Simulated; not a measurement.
# WH₄ (triplet): one geometry, many settings

Aim: run WH₄ (triplet) at one geometry under a spread of methods and options, and see what each costs and gives.

Method: the settings change from run to run; program: unnamed code, Gaussian basis.

16 further runs of the same task are left out: 5 that didn't finish, 11 set aside as unsound or not needed.

## (1) What is computed

The geometry is a PBE0/def2-TZVP stationary point (not a proven minimum). No spin-orbit coupling is included. Elements past krypton take def2 core potentials.

5 atoms, charge 0, spin multiplicity 3.

Atoms are counted from 1 here; the program's logs count them from 0.

Bond lengths: W1–H2 1.704 Å, W1–H3 1.704 Å, W1–H4 1.704 Å, W1–H5 1.704 Å. Angles: H2–W1–H3 109.5°, H2–W1–H4 109.5°, H2–W1–H5 109.5°, H3–W1–H4 109.5°, H3–W1–H5 109.5°, H4–W1–H5 109.5°.

## (2) CCSD on UHF/def2-SVP

The input, in.yaml:

```yaml
crystal:
  periodic: [false, false, false]
  atoms:
    - {symbol: W, position_ang: [0.000000, 0.000000, 0.000000]}
    - {symbol: H, position_ang: [0.982703, 0.985302, 0.983701]}
    - {symbol: H, position_ang: [-0.986103, -0.981502, 0.984097]}
    - {symbol: H, position_ang: [-0.981699, 0.982499, -0.987499]}
    - {symbol: H, position_ang: [0.985099, -0.986299, -0.980299]}
basis:
  gaussian: {orbitals: def2-SVP}
magnetization: {spin_polarized: true, initial_magnetization: 2}
hamiltonian: {pseudopotentials: {relativity: none}}
correlation: {method: ccsd, electrons: outside_noble_gas}
scf: {lower_state_search: off}
```

Command:

```console
$ dft run in.yaml --threads 1 --pin off --events-out ev --progress --plain --max-ram 2393MiB
```

Output (excerpt; [...] marks lines left out):

```text
Functional definition: HF
  name "HF"
  cite "Fock, Z. Phys. 61, 126 (1930) doi:10.1007/BF01340294"
  parent pbe
[...]
533 factors; integrals over basis functions are off by at most 8.1e-4 eV
[...]
mean field -1866.84493851 eV, -68.6052860974 hartree, gradient 5.8e-6 eV, S^2 2.057215; 0 other end points of the search recorded, 0 dependent functions left out
4 core orbitals not correlated: weight in the atoms' cores, before any rotation towards them, 0.999 or more for the frozen orbitals, at most 0.001 for the correlated occupied ones
reference -1866.84493851 eV, -68.6052860974 hartree; 6, 4 occupied and 42, 44 virtual orbitals, 533 factors
second order -4.39938240 eV of doubles, -0.00000000 eV of singles
cycle   1  -4.90338283 eV  change   -5.0e-1 eV  update   9.2e-2
[...]
cycle  11  -5.29287629 eV  change   -6.2e-6 eV  update   1.0e-5
Total energy: -1872.13781480 eV, -68.7997957133 hartree
Checks for a lower state left out: stability, starts, cluster_reference, orbital_swaps, neighbouring_geometries, increment
```

Run time: 1.5 s. Hardware: 1 thread of Intel Xeon Platinum 8259CL at 2.50GHz, shared host.

From the report: ⟨S²⟩ of the determinant 2.057 (pure triplet: 2.00); correlation -5.2929 eV; T1 0.035; largest double amplitude 0.03.

## (3) MP2 on ROHF/def2-SVP

in.yaml: that of step 2 with these lines changed.

```diff
@@ -10,5 +10,5 @@
   gaussian: {orbitals: def2-SVP}
-magnetization: {spin_polarized: true, initial_magnetization: 2}
-hamiltonian: {pseudopotentials: {relativity: none}}
-correlation: {method: ccsd, electrons: outside_noble_gas}
-scf: {lower_state_search: off}
+magnetization: {spin_polarized: false, initial_magnetization: 2}
+correlation: {method: mp2, electrons: outside_noble_gas}
+accuracy: high
+output: {forces: true}
```

Same command.

Output (excerpt; [...] marks lines left out):

```text
Functional definition: HF
  name "HF"
  cite "Fock, Z. Phys. 61, 126 (1930) doi:10.1007/BF01340294"
  parent pbe
[...]
1159 factors; integrals over basis functions are off by at most 3.4e-9 eV
[...]
mean field -1866.65216064 eV, -68.5982016411 hartree, gradient 1.8e-8 eV, S^2 2.000000; 3 other end points of the search recorded, 0 dependent functions left out
4 core orbitals not correlated: weight in the atoms' cores, before any rotation towards them, 0.999 or more for the frozen orbitals, at most 0.000 for the correlated occupied ones
reference -1866.65216064 eV, -68.5982016411 hartree; 6, 4 occupied and 42, 44 virtual orbitals, 1159 factors
second order -4.48707077 eV of doubles, -0.02617564 eV of singles
[...]
Total energy: -1871.16540705 eV, -68.7640603875 hartree
Atom 0 at     0.000000     0.000000     0.000000 Å, force    -0.000000     0.000000     0.000004 eV/Å
Atom 1 at     0.982703     0.985302     0.983701 Å, force    -0.025703    -0.025771    -0.025729 eV/Å
Atom 2 at    -0.986103    -0.981502     0.984097 Å, force     0.025792     0.025672    -0.025739 eV/Å
Atom 3 at    -0.981699     0.982499    -0.987499 Å, force     0.025675    -0.025696     0.025826 eV/Å
Atom 4 at     0.985099    -0.986299    -0.980299 Å, force    -0.025764     0.025795     0.025638 eV/Å
Dipole moment:     0.000000    -0.000000    -0.000000 e Å
```

It took 3.5 s on 1 thread of Intel Xeon Platinum 8259CL at 2.50GHz, shared host.

## (4) BCCD(T)/def2-SVP

in.yaml: that of step 3 with these lines changed.

```diff
@@ -11,4 +11,5 @@
 magnetization: {spin_polarized: false, initial_magnetization: 2}
-correlation: {method: mp2, electrons: outside_noble_gas}
-accuracy: high
+hamiltonian: {xc: {name: PBE0}}
+correlation: {method: bccd_t, electrons: outside_noble_gas}
+scf: {lower_state_search: off}
 output: {forces: true}
```

Launched as before.

Output (excerpt; [...] marks lines left out):

```text
Functional definition: PBE0
  name "PBE0"
  cite "Adamo & Barone, J. Chem. Phys. 110, 6158 (1999) doi:10.1063/1.478522"
  cite "Perdew, Burke & Ernzerhof, Phys. Rev. Lett. 77, 3865 (1996) doi:10.1103/PhysRevLett.77.3865"
  parent pbe
[...]
533 factors; integrals over basis functions are off by at most 8.1e-4 eV
[...]
mean field -1886.76455841 eV, -69.3373186266 hartree, gradient 2.5e-6 eV, S^2 2.000000; 0 other end points of the search recorded, 0 dependent functions left out
4 core orbitals not correlated: weight in the atoms' cores, before any rotation towards them, 0.999 or more for the frozen orbitals, at most 0.001 for the correlated occupied ones
reference -1866.11764968 eV, -68.5785587259 hartree; 6, 4 occupied and 42, 44 virtual orbitals, 533 factors
second order -5.14305777 eV of doubles, -0.40073246 eV of singles
cycle   1  -5.59052095 eV  change   -7.8e-2 eV  update   1.1e-1
[...]
cycle  14  -5.90355720 eV  change    1.4e-6 eV  update   5.4e-7
perturbative correction -0.17870413 eV, -0.0065672558 hartree
[...]
Total energy: -1872.19991102 eV, -68.8020777073 hartree
Atom 0 at     0.000000     0.000000     0.000000 Å, force     0.000000     0.000000     0.000004 eV/Å
Atom 1 at     0.982703     0.985302     0.983701 Å, force     0.075021     0.075220     0.075098 eV/Å
Atom 2 at    -0.986103    -0.981502     0.984097 Å, force    -0.075281    -0.074929     0.075128 eV/Å
Atom 3 at    -0.981699     0.982499    -0.987499 Å, force    -0.074947     0.075008    -0.075390 eV/Å
Atom 4 at     0.985099    -0.986299    -0.980299 Å, force     0.075206    -0.075298    -0.074840 eV/Å
Dipole moment:    -0.000000    -0.000000    -0.000000 e Å
Checks for a lower state left out: starts, cluster_reference, orbital_swaps, neighbouring_geometries, increment
```

It took 13 s on 1 thread of Intel Xeon Platinum 8259CL at 2.50GHz, shared host; peak memory 0.3 GiB.

From the report: correlation -6.0823 eV; largest double amplitude 0.03.

## (5) HF/def2-SVP

The input, in.yaml:

```yaml
crystal:
  periodic: [false, false, false]
  atoms:
    - {symbol: W, position_ang: [0.000000, 0.000000, 0.000000]}
    - {symbol: H, position_ang: [0.982703, 0.985302, 0.983701]}
    - {symbol: H, position_ang: [-0.986103, -0.981502, 0.984097]}
    - {symbol: H, position_ang: [-0.981699, 0.982499, -0.987499]}
    - {symbol: H, position_ang: [0.985099, -0.986299, -0.980299]}
basis:
  gaussian: {orbitals: def2-SVP, fitting: {mean_field: def2-universal-jkfit}}
magnetization: {spin_polarized: true, initial_magnetization: 2}
hamiltonian: {xc: hf}
output: {orbitals: {seedname: orbitals}}
```

Same command.

Output:

```text
Functional definition: HF
  name "HF"
  cite "Fock, Z. Phys. 61, 126 (1930) doi:10.1007/BF01340294"
  parent pbe
  exchange = exact_x
  correlation = 0
299 factors; integrals over basis functions are off by at most 3.0e-1 eV
mean field evaluation 1: about -1865.7744 eV, gradient 1.1e1 eV
mean field evaluation 2: about -1866.6126 eV, gradient 4.4e0 eV
mean field evaluation 4: about -1866.8114 eV, gradient 7.8e-1 eV
mean field evaluation 8: about -1866.8450 eV, gradient 1.7e-5 eV
mean field evaluation 16: about -1863.5210 eV, gradient 6.4e0 eV
mean field -1866.84501018 eV, -68.6052887313 hartree, gradient 1.7e-5 eV, S^2 2.057209; 2 other end points of the search recorded, 0 dependent functions left out
reference -1866.84501018 eV, -68.6052887313 hartree; 10, 8 occupied and 42, 44 virtual orbitals, 299 factors
Total energy: -1866.84501018 eV, -68.6052887313 hartree
```

Wall time 0.6 s (1 thread of Intel Xeon Platinum 8259CL at 2.50GHz, shared host).

From the report: ⟨S²⟩ of the determinant 2.057 (pure triplet: 2.00).

## (6) CCSD(T) on ROHF/def2-SVP

in.yaml: that of step 5 with these lines changed.

```diff
@@ -9,5 +9,4 @@
 basis:
-  gaussian: {orbitals: def2-SVP, fitting: {mean_field: def2-universal-jkfit}}
-magnetization: {spin_polarized: true, initial_magnetization: 2}
-hamiltonian: {xc: hf}
-output: {orbitals: {seedname: orbitals}}
+  gaussian: {orbitals: def2-SVP}
+magnetization: {spin_polarized: false, initial_magnetization: 2}
+correlation: {method: ccsd_t, electrons: all}
```

Launched as before.

Output (excerpt; [...] marks lines left out):

```text
Functional definition: HF
  name "HF"
  cite "Fock, Z. Phys. 61, 126 (1930) doi:10.1007/BF01340294"
  parent pbe
[...]
533 factors; integrals over basis functions are off by at most 8.1e-4 eV
[...]
mean field -1866.65214139 eV, -68.5982009339 hartree, gradient 7.4e-7 eV, S^2 2.000000; 8 other end points of the search recorded, 0 dependent functions left out
determinant -1866.65214139 eV, -68.5982009339 hartree, with singles and doubles -1875.50042984 eV, -68.9233695368 hartree
determinant -1864.43853045 eV, -68.5168522322 hartree, with singles and doubles -1873.29730190 eV, -68.8424060784 hartree
determinant -1864.35142354 eV, -68.5136511123 hartree, with singles and doubles -1873.24608164 eV, -68.8405237685 hartree
determinant -1864.16395571 eV, -68.5067617967 hartree, with singles and doubles -1873.11850772 eV, -68.8358355135 hartree
determinant -1864.02021071 eV, -68.5014792651 hartree, with singles and doubles -1873.04397060 eV, -68.8330963249 hartree
reference -1866.65214139 eV, -68.5982009339 hartree; 10, 8 occupied and 42, 44 virtual orbitals, 533 factors
second order -8.09896946 eV of doubles, -0.09962977 eV of singles
cycle   1  -8.84935116 eV  change   -1.1e-3 eV  update   8.4e-4
[...]
cycle   6  -8.84955774 eV  change   -4.6e-6 eV  update   9.5e-6
perturbative correction -0.27304538 eV, -0.0100342325 hartree
Total energy: -1875.77474451 eV, -68.9334504149 hartree
```

Wall time 15 s (1 thread of Intel Xeon Platinum 8259CL at 2.50GHz, shared host).

From the report: correlation -9.1226 eV; T1 0.029; largest double amplitude 0.03.

## (7) The runs in one table

```
                              level         correlated  functions  energy (eV)   time
               CCSD on UHF/def2-SVP  outside noble gas         52   -1872.1378  1.5 s
               MP2 on ROHF/def2-SVP  outside noble gas         52   -1871.1654  3.5 s
BCCD(T)/def2-SVP (on PBE0 orbitals)  outside noble gas         52   -1872.1999   13 s
                        HF/def2-SVP                            52   -1866.8450  0.6 s
           CCSD(T) on ROHF/def2-SVP                all         52   -1875.7747   15 s
```

## (8) Outcome

| quantity | value |
| --- | --- |
| runs | 5 |
| quickest | HF/def2-SVP, 0.6 s |
| slowest | CCSD(T) on ROHF/def2-SVP, 15 s |

What this shows: Total energies in different bases, with other cores or another treatment of relativity can't be set against each other. CCSD(T) on ROHF/def2-SVP took 24 times as long as HF/def2-SVP; the jobs differ in more than the method.
